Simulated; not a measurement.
# Sb: candidate structures, part 2 of 3

3 trial structures of Sb are relaxed, then compared.

DFT PBE, scalar-relativistic, plane waves, PAW. The steps go on from the part before.

## Step 6: Full relaxation (candidate B)

Contents of input.yaml:

```yaml
crystal:
  lattice:
    - [2.150600332, 1.2416496806, 3.744]
    - [-2.150600332, 1.2416496806, 3.744]
    - [0.0, -2.4832993611, 3.744]
  atoms:
    - { symbol: Sb, position: [0.23364, 0.23364, 0.23364] }
    - { symbol: Sb, position: [0.76636, 0.76636, 0.76636] }
basis:
  ecutwfc: 420
kpoints:
  mp_grid: { grid: [15, 15, 15] }
hamiltonian:
  xc: pbe
scf:
  occupations: { method: gaussian, width: 0.1 }
output:
  forces: true
  stress: true
  eigenvalues: true
relax:
  adjacent_minimum: "off"
  f_tol: 0.01
  max_steps: 80
  cell: { stress_tol: 0.05 }
```

Output:

```text
Warning: RAYON_NUM_THREADS=1 ignored (pool sized by the plan → 1); use --threads N
Engine: dft, x86_64-unknown-linux-gnu
Pseudopotentials: kind: paw
Pseudopotential: Sb, paw, valence charge 15, recommended cutoff 420 eV (normal), Sb.paw
Functional definition: PBE
  parameter kappa = 0.804
  parameter beta = 0.06672455060314922
  exchange = pbe_x(kappa = kappa, mu = beta*pi^2/3)
  correlation = pbe_c(beta = beta)
Crystal: 2 atoms, lattice volume = 59.985 Å³
Basis set: ecut = 420 eV, 1171 PW (Γ), exchange–correlation on 64×64×64 points (8 copies of the dense FFT grid, shifted against one another)
Bands: 19, of which v1, the nominal top of the filled ones, is band 15 counted from 1 (14 counted from 0)
Symmetry: 12 space group operations
Space group: R-3m (ITA 166), of the structure as read, at distance tolerance 3.9e-5 Å
k-points: 344 of 3375
Non-local potential: Sb, projectors of the file, l = 0: 2, l = 1: 2, l = 2: 2, l = 3: 2
PAW form: soft (Blöchl's): semilocal exchange-correlation on the pseudo side does not see the compensation charge
PAW one-centre angular grid: Sb, 590 points (default); XC on 64 Gauss nodes
Initial density: superposition of atomic densities (neutral atoms: chi_scale 0, normalization atom), corrected by the library's trained network
Initial wavefunctions: pseudopotential atomic-orbital guess
Functional: x = pbe(κ = 0.804, μ = 0.2195149727645171), c = pbe(β = 0.06672455060314922)
SCF iter   1: F=—  HF=-12968.946514 eV  |F-HF|=—  |Δ(HF+E_count)|=         —  Δρ=1.91e-3  dr2=2.61e-3  ethr=1.77e-3  ⟨swp⟩=6.0  Hψ=32992  notcnv=0
preconditioner: auto → Kerker (q_TF=auto, 2.431 Å⁻¹)  [metal: Δε(μ)=0.052 eV  Ē_g=8.702 eV  σ=0.100 eV  W_gap=0.28  n_scr=14 (ndim 8)  ℏωp=15.2 eV  f_vac=0.002  D(μ)=0.15/eV (n_scr^D=0)]
SCF iter   2: F=—  HF=-12968.945124 eV  |F-HF|=—  |Δ(HF+E_count)|=   1.39e-3  Δρ=1.08e-3  dr2=6.85e-4  ethr=8.71e-6  ⟨swp⟩=2.3  Hψ=14192  notcnv=0
SCF iter   3: F=—  HF=-12968.945129 eV  |F-HF|=—  |Δ(HF+E_count)|=   5.76e-6  Δρ=3.82e-4  dr2=8.58e-5  ethr=2.28e-6  ⟨swp⟩=2.5  Hψ=11093  notcnv=0
SCF iter   4: F=—  HF=-12968.945131 eV  |F-HF|=—  |Δ(HF+E_count)|=   1.14e-6  Δρ=1.51e-4  dr2=1.38e-5  ethr=2.86e-7  ⟨swp⟩=2.8  Hψ=10438  notcnv=0
SCF iter   5: F=—  HF=-12968.945130 eV  |F-HF|=—  |Δ(HF+E_count)|=   5.37e-7  Δρ=3.40e-5  dr2=1.21e-6  ethr=4.60e-8  ⟨swp⟩=2.0  Hψ=11698  notcnv=0
SCF iter   6: F=—  HF=-12968.945131 eV  |F-HF|=—  |Δ(HF+E_count)|=   7.59e-7  Δρ=1.52e-5  dr2=1.20e-7  ethr=4.05e-9  ⟨swp⟩=2.0  Hψ=8309  notcnv=0
SCF iter   7: F=-12968.945131 eV  HF=-12968.945131 eV  |F-HF|=6.86e-10  |Δ(HF+E_count)|=   2.99e-8  Δρ=2.89e-6  dr2=7.96e-9  ethr=3.33e-10  ⟨swp⟩=5.0  Hψ=23706  notcnv=0
SCF 1 converged in 7 iterations: F = -12968.945131 eV  dr2 = 7.96e-9
relax step   1: F+E_penalty+E_count = -12968.94513088 eV  Δ(F+E_penalty+E_count) = +0.000e0 eV  max|allowed force component| = 2.263e-1 eV/Å  Δτ_max = 0.0000 Å  P = +3.102 GPa  Ω = 59.985 Å³  (7 SCF iters, dr2 threshold 1.00e-7 eV, accepted)
Crystal: 2 atoms, lattice volume = 65.459 Å³
Basis set: ecut = 420 eV, 1285 PW (Γ), exchange–correlation on 64×64×64 points (8 copies of the dense FFT grid, shifted against one another)
Initial density: handed on by an earlier stage of this run
Initial wavefunctions: those handed on with the density
iter 1 solved again at ethr=1.45e-5 eV; its pass at ethr=3.10e-3 eV (dr2=4.36e-3 eV) is discarded
SCF iter   1: F=—  HF=-12968.954700 eV  |F-HF|=—  |Δ(HF+E_count)|=         —  Δρ=2.20e-3  dr2=3.87e-3  ethr=1.45e-5  ⟨swp⟩=2.5  Hψ=44511  notcnv=0
preconditioner: auto → Kerker (q_TF=auto, 2.396 Å⁻¹)  [metal: Δε(μ)=0.094 eV  Ē_g=8.252 eV  σ=0.100 eV  W_gap=0.45  n_scr=14 (ndim 8)  ℏωp=14.5 eV  f_vac=0.014  D(μ)=0.13/eV (n_scr^D=0)]
SCF iter   2: F=—  HF=-12968.954810 eV  |F-HF|=—  |Δ(HF+E_count)|=   1.10e-4  Δρ=1.50e-3  dr2=2.11e-3  ethr=1.29e-5  ⟨swp⟩=1.0  Hψ=6536  notcnv=0
SCF iter   3: F=—  HF=-12968.954881 eV  |F-HF|=—  |Δ(HF+E_count)|=   7.07e-5  Δρ=3.33e-4  dr2=1.47e-4  ethr=7.03e-6  ⟨swp⟩=1.1  Hψ=6588  notcnv=0
SCF iter   4: F=—  HF=-12968.954967 eV  |F-HF|=—  |Δ(HF+E_count)|=   8.56e-5  Δρ=1.18e-4  dr2=7.97e-6  ethr=4.92e-7  ⟨swp⟩=2.0  Hψ=8257  notcnv=0
SCF iter   5: F=—  HF=-12968.954980 eV  |F-HF|=—  |Δ(HF+E_count)|=   1.36e-5  Δρ=3.00e-5  dr2=6.34e-7  ethr=2.66e-8  ⟨swp⟩=2.5  Hψ=11189  notcnv=0
SCF iter   6: F=-12968.954982 eV  HF=-12968.954982 eV  |F-HF|=7.32e-8  |Δ(HF+E_count)|=   1.60e-6  Δρ=6.61e-6  dr2=2.60e-8  ethr=6.67e-10  ⟨swp⟩=7.0  Hψ=31498  notcnv=0
SCF 2 converged in 6 iterations: F = -12968.954982 eV  dr2 = 2.60e-8
relax step   2: F+E_penalty+E_count = -12968.95498194 eV  Δ(F+E_penalty+E_count) = -9.851e-3 eV  max|allowed force component| = 3.135e-1 eV/Å  Δτ_max = 0.0168 Å  P = -1.927 GPa  Ω = 65.459 Å³  energy of the carried Pulay correction = -1.102e-3 eV  (6 SCF iters, dr2 threshold 2.00e-7 eV, accepted)
Crystal: 2 atoms, lattice volume = 63.422 Å³
Basis set: ecut = 420 eV, 1267 PW (Γ), exchange–correlation on 64×64×64 points (8 copies of the dense FFT grid, shifted against one another)
iter 1 solved again at ethr=3.23e-6 eV; its pass at ethr=3.10e-3 eV (dr2=9.70e-4 eV) is discarded
SCF iter   1: F=—  HF=-12968.974884 eV  |F-HF|=—  |Δ(HF+E_count)|=         —  Δρ=1.09e-3  dr2=8.84e-4  ethr=3.23e-6  ⟨swp⟩=2.0  Hψ=40714  notcnv=0
preconditioner: auto → Kerker (q_TF=auto, 2.408 Å⁻¹)  [metal: Δε(μ)=0.095 eV  Ē_g=8.425 eV  σ=0.100 eV  W_gap=0.48  n_scr=14 (ndim 8)  ℏωp=14.7 eV  f_vac=0.003  D(μ)=0.14/eV (n_scr^D=0)]
SCF iter   2: F=—  HF=-12968.974838 eV  |F-HF|=—  |Δ(HF+E_count)|=   4.56e-5  Δρ=7.28e-4  dr2=4.49e-4  ethr=2.95e-6  ⟨swp⟩=1.0  Hψ=6536  notcnv=0
SCF iter   3: F=—  HF=-12968.974781 eV  |F-HF|=—  |Δ(HF+E_count)|=   5.73e-5  Δρ=1.33e-4  dr2=1.81e-5  ethr=1.50e-6  ⟨swp⟩=2.4  Hψ=7753  notcnv=0
SCF iter   4: F=—  HF=-12968.974790 eV  |F-HF|=—  |Δ(HF+E_count)|=   8.83e-6  Δρ=4.42e-5  dr2=1.40e-6  ethr=6.05e-8  ⟨swp⟩=2.0  Hψ=8274  notcnv=0
SCF iter   5: F=-12968.974792 eV  HF=-12968.974792 eV  |F-HF|=1.91e-7  |Δ(HF+E_count)|=   1.82e-6  Δρ=1.16e-5  dr2=9.41e-8  ethr=6.67e-10  ⟨swp⟩=6.8  Hψ=32432  notcnv=0
SCF 3 converged in 5 iterations: F = -12968.974792 eV  dr2 = 9.41e-8
relax step   3: F+E_penalty+E_count = -12968.97479187 eV  Δ(F+E_penalty+E_count) = -1.981e-2 eV  max|allowed force component| = 5.513e-2 eV/Å  Δτ_max = 0.0152 Å  P = -0.138 GPa  Ω = 63.422 Å³  energy of the carried Pulay correction = -7.031e-4 eV  (5 SCF iters, dr2 threshold 2.00e-7 eV, accepted)
Crystal: 2 atoms, lattice volume = 63.289 Å³
iter 1 solved again at ethr=2.48e-7 eV; its pass at ethr=3.10e-3 eV (dr2=7.44e-5 eV) is discarded
SCF iter   1: F=—  HF=-12968.975553 eV  |F-HF|=—  |Δ(HF+E_count)|=         —  Δρ=2.54e-4  dr2=3.76e-5  ethr=2.48e-7  ⟨swp⟩=3.0  Hψ=40416  notcnv=0
preconditioner: auto → Kerker (q_TF=auto, 2.409 Å⁻¹)  [metal: Δε(μ)=0.080 eV  Ē_g=8.440 eV  σ=0.100 eV  W_gap=0.41  n_scr=14 (ndim 8)  ℏωp=14.8 eV  f_vac=0.004  D(μ)=0.14/eV (n_scr^D=0)]
SCF iter   2: F=—  HF=-12968.975551 eV  |F-HF|=—  |Δ(HF+E_count)|=   1.98e-6  Δρ=1.63e-4  dr2=1.75e-5  ethr=1.25e-7  ⟨swp⟩=1.0  Hψ=6536  notcnv=0
SCF iter   3: F=—  HF=-12968.975550 eV  |F-HF|=—  |Δ(HF+E_count)|=   1.37e-6  Δρ=2.94e-5  dr2=9.36e-7  ethr=5.82e-8  ⟨swp⟩=2.2  Hψ=8164  notcnv=0
SCF iter   4: F=-12968.975550 eV  HF=-12968.975550 eV  |F-HF|=7.47e-8  |Δ(HF+E_count)|=   1.47e-7  Δρ=1.17e-5  dr2=1.10e-7  ethr=6.33e-10  ⟨swp⟩=6.1  Hψ=31820  notcnv=0
SCF 4 converged in 4 iterations: F = -12968.975550 eV  dr2 = 1.10e-7
relax step   4: F+E_penalty+E_count = -12968.97554981 eV  Δ(F+E_penalty+E_count) = -7.579e-4 eV  max|allowed force component| = 2.428e-2 eV/Å  Δτ_max = 0.0037 Å  P = +0.100 GPa  Ω = 63.289 Å³  energy of the carried Pulay correction = -6.767e-4 eV  (4 SCF iters, dr2 threshold 1.90e-7 eV, accepted)
Crystal: 2 atoms, lattice volume = 63.686 Å³
Basis set: ecut = 420 eV, 1273 PW (Γ), exchange–correlation on 64×64×64 points (8 copies of the dense FFT grid, shifted against one another)
iter 1 solved again at ethr=1.53e-7 eV; its pass at ethr=3.10e-3 eV (dr2=4.58e-5 eV) is discarded
SCF iter   1: F=—  HF=-12968.975979 eV  |F-HF|=—  |Δ(HF+E_count)|=         —  Δρ=3.65e-4  dr2=5.85e-5  ethr=1.53e-7  ⟨swp⟩=3.3  Hψ=43200  notcnv=0
preconditioner: auto → Kerker (q_TF=auto, 2.407 Å⁻¹)  [metal: Δε(μ)=0.063 eV  Ē_g=8.422 eV  σ=0.100 eV  W_gap=0.32  n_scr=14 (ndim 8)  ℏωp=14.7 eV  f_vac=0.005  D(μ)=0.13/eV (n_scr^D=0)]
SCF iter   2: F=—  HF=-12968.975975 eV  |F-HF|=—  |Δ(HF+E_count)|=   4.50e-6  Δρ=2.24e-4  dr2=2.27e-5  ethr=1.53e-7  ⟨swp⟩=1.0  Hψ=6536  notcnv=0
SCF iter   3: F=—  HF=-12968.975973 eV  |F-HF|=—  |Δ(HF+E_count)|=   1.54e-6  Δρ=2.75e-5  dr2=8.28e-7  ethr=7.57e-8  ⟨swp⟩=2.3  Hψ=8438  notcnv=0
SCF iter   4: F=—  HF=-12968.975973 eV  |F-HF|=—  |Δ(HF+E_count)|=   2.01e-8  Δρ=9.55e-6  dr2=1.20e-7  ethr=2.76e-9  ⟨swp⟩=2.4  Hψ=9745  notcnv=0
SCF iter   5: F=-12968.975973 eV  HF=-12968.975973 eV  |F-HF|=3.40e-9  |Δ(HF+E_count)|=   4.69e-9  Δρ=2.39e-6  dr2=6.15e-9  ethr=3.17e-10  ⟨swp⟩=5.9  Hψ=26406  notcnv=0
SCF 5 converged in 5 iterations: F = -12968.975973 eV  dr2 = 6.15e-9
relax step   5: F+E_penalty+E_count = -12968.97597308 eV  Δ(F+E_penalty+E_count) = -4.233e-4 eV  max|allowed force component| = 3.192e-4 eV/Å  Δτ_max = 0.0072 Å  P = +0.018 GPa  Ω = 63.686 Å³  energy of the carried Pulay correction = -7.556e-4 eV  (5 SCF iters, dr2 threshold 9.51e-8 eV, accepted)
Initial wavefunctions: pseudopotential atomic-orbital guess (no wavefunctions were taken with the density)
iter 1 solved again at ethr=1.94e-7 eV; its pass at ethr=3.10e-3 eV (dr2=5.83e-5 eV) is discarded
SCF iter   1: F=—  HF=-12968.976628 eV  |F-HF|=—  |Δ(HF+E_count)|=         —  Δρ=4.96e-5  dr2=2.11e-7  ethr=1.94e-7  ⟨swp⟩=3.0  Hψ=49341  notcnv=0
preconditioner: auto → Kerker (q_TF=auto, 2.407 Å⁻¹)  [metal: Δε(μ)=0.063 eV  Ē_g=8.421 eV  σ=0.100 eV  W_gap=0.32  n_scr=14 (ndim 8)  ℏωp=14.7 eV  f_vac=0.005  D(μ)=0.13/eV (n_scr^D=0)]
SCF iter   2: F=—  HF=-12968.976628 eV  |F-HF|=—  |Δ(HF+E_count)|=   7.23e-7  Δρ=2.53e-5  dr2=5.04e-8  ethr=7.03e-10  ⟨swp⟩=2.2  Hψ=11514  notcnv=0
SCF iter   3: F=—  HF=-12968.976629 eV  |F-HF|=—  |Δ(HF+E_count)|=   2.32e-7  Δρ=2.43e-6  dr2=1.47e-9  ethr=1.68e-10  ⟨swp⟩=3.0  Hψ=11748  notcnv=0
SCF iter   4: F=—  HF=-12968.976629 eV  |F-HF|=—  |Δ(HF+E_count)|=   2.55e-9  Δρ=6.47e-7  dr2=4.82e-10  ethr=4.89e-12  ⟨swp⟩=3.0  Hψ=11705  notcnv=0
SCF iter   5: F=—  HF=-12968.976629 eV  |F-HF|=—  |Δ(HF+E_count)|=  2.26e-10  Δρ=2.05e-7  dr2=5.79e-11  ethr=1.61e-12  ⟨swp⟩=2.0  Hψ=8201  notcnv=0
SCF iter   6: F=-12968.976629 eV  HF=-12968.976629 eV  |F-HF|=7.28e-12  |Δ(HF+E_count)|=  1.46e-11  Δρ=5.94e-8  dr2=2.16e-12  ethr=1.00e-12  ⟨swp⟩=6.8  Hψ=30724  notcnv=0
SCF 6 converged in 6 iterations: F = -12968.976629 eV  dr2 = 2.16e-12
relax step   6: F+E_penalty+E_count = -12968.97662856 eV  Δ(F+E_penalty+E_count) = -6.555e-4 eV  max|allowed force component| = 3.599e-4 eV/Å  Δτ_max = 0.0000 Å  P = +0.009 GPa  Ω = 63.686 Å³  stress off target by 3.51e-2 GPa  SCF on the basis re-selected at this cell (its energy is not comparable with the rows above)  (6 SCF iters)
basis re-selected at this cell: Δ(F+E_penalty+E_count) = -6.555e-4 eV, ΔP = -0.009 GPa vs the last step (what re-selecting the basis moved, of the pressure what is left beyond the Pulay correction that the steps carried, after the strain that the cell walked since its last selection, with what the two solves' SCF thresholds leave and, on support functions, any second-order correction that the steps lacked; it is no measure of the basis error at this ecutwfc). This SCF's stress stands 3.51e-2 GPa from its target on what of the cell is left free (relax.cell.stress_tol is 5.00e-2 GPa) and its largest allowed force component is 3.60e-4 eV/Å (relax.f_tol is 1.00e-2 eV/Å): within both
SCF converged after 6 iterations
Free energy (F): -12968.976629 eV
Harris-Foulkes:  -12968.976629 eV  (|F-HF|=7.28e-12)
Internal energy: -12968.975974 eV  (E = F + TS)
E sigma→0 (E₀):  -12968.976301 eV
Entropy (-TS):   -0.000655 eV (-0.327 meV/atom)
Fermi energy:    9.276340 eV
--- Per-component energies (eV) ---
  E_band       = -359.137627
  E_kinetic    = 412.734810
  E_local      = -3278.133797  (includes V_loc(G=0)·N_el)
  E_nonlocal   = 724.003708
  E_hartree    = 1481.082553
  E_xc         = -276.362818
  E_vxc        = -191.761674  (∫ρ·V_xc dr)
  E_paw        = -9150.281239  (= ΣΔE_a)
  E_vpaw       = -988.145796  (= ΣTr[D̂ρ^β])
  E_aug_tail   = -0.000003  (compensation charges beyond the density's cutoff)
  E_ewald      = -2882.019187
  E_smearing   = -0.000655  (= −TS)
  E_closure    = 0.000000  (closes the sum)
  Σ components = -12968.976629   (vs F -12968.976629, Δ=0.00e0)
--- Forces (eV/Å), atoms counted from 1 ---
  atom   1  Sb     0.00000000    -0.00000000    -0.00035990
  atom   2  Sb    -0.00000000     0.00000000     0.00035990
  max |Σ_I F_I| component: 1.85e-17 eV/Å
--- Stress (GPa, compression-positive) ---
       -0.004195       0.000000      -0.000000
        0.000000      -0.004195       0.000000
       -0.000000       0.000000       0.035058
  P = ⅓ Tr σ = 0.0089 GPa (0.089 kbar)
--- Band table (eV; the first three rows and the last of 344) ---
  k-point 0: bands = ["-20.0670", "-20.0670", "-19.9933", "-19.9933", "-19.9689", "-19.8970", "-19.8970", "-19.8899", "-19.8252", "-19.8252", "-3.0347", "4.2234", "7.3500", "7.6088", "7.6088", "11.2913", "11.8928", "11.8928", "14.5283"]
  k-point 1: bands = ["-20.0656", "-20.0648", "-19.9925", "-19.9920", "-19.9680", "-19.8980", "-19.8976", "-19.8909", "-19.8274", "-19.8267", "-2.9881", "4.0363", "7.3748", "7.5957", "7.6573", "11.2837", "11.7554", "11.7869", "14.2666"]
  k-point 2: bands = ["-20.0614", "-20.0584", "-19.9905", "-19.9883", "-19.9654", "-19.9009", "-19.8995", "-19.8936", "-19.8337", "-19.8312", "-2.8486", "3.5464", "7.3888", "7.5615", "7.8162", "11.1671", "11.4249", "11.4939", "13.9694"]
  k-point 343: bands = ["-20.0291", "-20.0286", "-19.9792", "-19.9786", "-19.9536", "-19.9073", "-19.9069", "-19.9037", "-19.8671", "-19.8666", "-1.6143", "0.5994", "7.3108", "7.8860", "8.9822", "9.5866", "9.7525", "10.9604", "15.9487"]
--- Relaxed structure (5 steps of the walk, 5 accepted, 1 SCFs on fresh bases) ---
  F+E_penalty+E_count = -12968.97662856 eV   max|allowed force component| = 3.599e-4 eV/Å   (the final SCF, on the basis selected at the relaxed cell)
  cell:  # Å, volume = 63.6862 Å³
    - [2.187863271257882, 1.2631634486279306, 3.8407357824387316]
    - [-2.187863271257882, 1.2631634486279306, 3.8407357824387316]
    - [-6.731843018718292e-33, -2.5263268972045694, 3.8407357824556008]
  atoms:
    - { symbol: Sb, position: [0.23282167459550232, 0.23282167459550232, 0.23282167459550226] }
    - { symbol: Sb, position: [0.7671783254044978, 0.7671783254044978, 0.7671783254044975] }
```

Wall time 53 s (1 thread of an x86-64 CPU, shared host); peak memory 0.65 GiB.

The steps of the relaxation:

| step | energy from step 1 (eV/cell) | largest force component (eV/Å) | pressure (GPa) | volume (Å³) |
| --- | --- | --- | --- | --- |
| 1 | 0.0000 | 0.2263 | 3.10 | 59.99 |
| 2 | -0.0099 | 0.3135 | -1.93 | 65.46 |
| 3 | -0.0297 | 0.0551 | -0.14 | 63.42 |
| 4 | -0.0304 | 0.0243 | 0.10 | 63.29 |
| 5 | -0.0308 | 0.0003 | 0.02 | 63.69 |
| 6 | -0.0315 | 0.0004 | 0.01 | 63.69 |

Step 1 is the start. Step 6 repeats the geometry before it on a plane-wave basis chosen anew for that cell, so its energy need not be comparable with the rows above.

Lengths and angles in the start's conventional setting:

|  | before | after | change |
| --- | --- | --- | --- |
| a (Å) | 4.301 | 4.376 | +1.7 % |
| b (Å) | 4.301 | 4.376 | +1.7 % |
| c (Å) | 11.232 | 11.522 | +2.6 % |
| volume (Å³/atom) | 29.99 | 31.84 | +6.2 % |
| shortest distance (Å) | 2.903 | 2.951 | +1.6 % |
| space group (0.01 Å) | R-3m | R-3m | same |

Forces and stress were held to the start's 12 operations: a distortion of lower symmetry was not tested.

## Step 7: Second relaxation (candidate B)

Contents of input.yaml:

```yaml
crystal:
  lattice:
    - [2.1878632713, 1.2631634486, 3.8407357824]
    - [-2.1878632713, 1.2631634486, 3.8407357824]
    - [0.0, -2.5263268972, 3.8407357825]
  atoms:
    - { symbol: Sb, position: [0.2328216746, 0.2328216746, 0.2328216746] }
    - { symbol: Sb, position: [0.7671783254, 0.7671783254, 0.7671783254] }
basis:
  ecutwfc: 420
kpoints:
  mp_grid: { grid: [15, 15, 15] }
hamiltonian:
  xc: pbe
scf:
  occupations: { method: gaussian, width: 0.1 }
output:
  forces: true
  stress: true
  eigenvalues: true
relax:
  adjacent_minimum: "off"
  f_tol: 0.01
  max_steps: 80
  cell: { stress_tol: 0.05 }
```

Output (excerpt; [...] marks lines left out):

```text
Warning: RAYON_NUM_THREADS=1 ignored (pool sized by the plan → 1); use --threads N
[...]
Pseudopotentials: kind: paw
Pseudopotential: Sb, paw, valence charge 15, recommended cutoff 420 eV (normal), Sb.paw
Functional definition: PBE
[...]
Crystal: 2 atoms, lattice volume = 63.686 Å³
Basis set: ecut = 420 eV, 1273 PW (Γ), exchange–correlation on 64×64×64 points (8 copies of the dense FFT grid, shifted against one another)
[...]
  F+E_penalty+E_count = -12968.97662856 eV   max|allowed force component| = 3.600e-4 eV/Å   (the final SCF, on the basis selected at the relaxed cell)
  cell:  # Å, volume = 63.6862 Å³
    - [2.187863271269559, 1.2631634486682513, 3.8407357824166666]
    - [-2.187863271269559, 1.2631634486682513, 3.8407357824166666]
    - [0.0, -2.5263268971844743, 3.8407357824666666]
  atoms:
    - { symbol: Sb, position: [0.2328216746, 0.2328216746, 0.23282167460000003] }
    - { symbol: Sb, position: [0.7671783254, 0.7671783254, 0.7671783254000001] }
```

Run time: 21 s. Hardware: 1 thread of an x86-64 CPU, shared host; peak memory 0.65 GiB.

Relaxation path:

| step | E - E(step 1) (eV/cell) | largest force component (eV/Å) | pressure (GPa) | volume (Å³) |
| --- | --- | --- | --- | --- |
| 1 | 0.0000 | 0.0003 | 0.01 | 63.69 |
| 2 | 0.0000 | 0.0004 | 0.01 | 63.69 |

Step 1 is the start. Step 2 repeats the geometry before it on a plane-wave basis chosen anew for that cell, so its energy need not be comparable with the rows above.

Lengths and angles in the start's conventional setting:

|  | before | after | change |
| --- | --- | --- | --- |
| a (Å) | 4.376 | 4.376 | 0.0 % |
| b (Å) | 4.376 | 4.376 | 0.0 % |
| c (Å) | 11.522 | 11.522 | 0.0 % |
| volume (Å³/atom) | 31.84 | 31.84 | 0.0 % |
| shortest distance (Å) | 2.951 | 2.951 | 0.0 % |
| space group (0.01 Å) | R-3m | R-3m | same |

Forces and stress were held to the start's 12 operations: a distortion of lower symmetry was not tested.

## Step 8: Candidate C: structure listed in a database for this formula (P2_1/m, No. 11)

Symmetry: P2_1/m, No. 11, monoclinic system. The conventional cell has a = 3.122 Å, b = 4.348 Å, c = 4.406 Å, α = 90.00°, β = 90.51°, γ = 90.00°. Sb (site symmetry m) is surrounded by 6 Sb at 3.04 to 3.15 Å.

```xyz
2
Lattice="3.1224 0.0000 0.0000 0.0000 4.3475 0.0000 -0.0389 0.0000 4.4059" Properties=species:S:1:pos:R:3 pbc="T T T"
Sb    3.0573    3.2606    3.3433
Sb    0.0262    1.0869    1.0625
```

## Step 9: A first look at the start (candidate C)

Contents of input.yaml:

```yaml
crystal:
  lattice:
    - [3.122402, 0.0, 0.0]
    - [0.0, 4.347518, 0.0]
    - [-0.038915, 0.0, 4.405852]
  atoms:
    - { symbol: Sb, position: [0.988611, 0.75, 0.758834] }
    - { symbol: Sb, position: [0.011389, 0.25, 0.241166] }
basis:
  ecutwfc: 420
kpoints:
  mp_grid: { grid: [6, 4, 4] }
hamiltonian:
  xc: pbe
scf:
  occupations: { method: gaussian, width: 0.1 }
  lower_state_search: "off"
output:
  forces: true
  stress: true
  eigenvalues: true
```

Output (excerpt; [...] marks lines left out):

```text
Warning: RAYON_NUM_THREADS=1 ignored (pool sized by the plan → 1); use --threads N
[...]
Pseudopotentials: kind: paw
Pseudopotential: Sb, paw, valence charge 15, recommended cutoff 420 eV (normal), Sb.paw
Functional definition: PBE
[...]
Crystal: 2 atoms, lattice volume = 59.808 Å³
Basis set: ecut = 420 eV, 1169 PW (Γ), exchange–correlation on 48×60×60 points (8 copies of the dense FFT grid, shifted against one another)
[...]
--- Stress (GPa, compression-positive) ---
       -3.275173       0.000000       0.037528
        0.000000       2.995583       0.000000
        0.037528       0.000000       2.624757
  P = ⅓ Tr σ = 0.7817 GPa (7.817 kbar)
--- Band table (eV; the first three rows and the last of 42) ---
  k-point 0: bands = ["-19.2509", "-19.2453", "-19.1723", "-19.1585", "-19.1170", "-19.1153", "-19.0757", "-19.0736", "-19.0688", "-18.9964", "-2.4385", "2.6330", "6.3728", "6.5031", "12.0798", "13.0377", "13.2622", "13.3982", "16.7444"]
[...]
```

Wall time 1.1 s (1 thread of an x86-64 CPU, shared host); peak memory 0.36 GiB.

Read-out: pressure 0.8 GPa, largest force 0.06 eV/Å, gap on this mesh none (metal). The gap decides the next run's mesh: 18×14×14 points.

(Continued in part 3 of 3.)
